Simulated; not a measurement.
# Cd²⁺ in [Kr] 4d10: an all-electron calculation

Aim: the levels, the sizes of the orbitals and the parts of the energy of the cadmium ion Cd2+.

Method: scalar-relativistic Kohn-Sham, SCAN, spin-unpolarised, spherical densities, finite nucleus. Code: a radial shooting solver on a logarithmic mesh, Libxc functionals.

### Step 1. The system

```
element            : cadmium (Z = 48)
charge             : +2
electrons          : 46
configuration      : [Kr] 4d10
nuclear rms radius : 4.6087 fm
```

The outer shells:

Cd²⁺
```
[Kr] core
4d [↑↓][↑↓][↑↓][↑↓][↑↓]
```

### Step 2. The run

Input:

```text
Z 48
configuration [Kr] 4d10 5s0 5p0
relativity scalar-relativistic
functional scan,scan
spin unpolarised
nucleus finite rms 4.6087 fm
c 137.035999084
```

**Question.** What will this run give?

**Answer**, as computed:

```
                        quantity                value
                    total energy  -5594.72926 hartree
exchange-correlation share of it               2.77 %
                            −T/E               1.0406
          highest occupied level       4d, -30.726 eV
    most extended occupied level  4d, <r> = 1.25 bohr
 radius at density 0.001 e/bohr³            3.22 bohr
    maxima of the radial density                    4
         ionisation energy, NIST      37.47 (exp.) eV
```

**Reading.** 4 principal shells are occupied and 4 maxima appear in the radial density. Relativity lifts −T/E to 1.041. The top level binds by 30.726 eV, 82 % of the NIST ionisation energy of 37.47 eV; the potential of a semilocal functional falls off too fast, so its top eigenvalue is too shallow. 

**Sources of the measured values.**

NIST reports: ionisation energy of Cd²⁺ 37.468 ± 0.006 eV.

The run behind this took 0.15 s on one thread (processor not recorded).
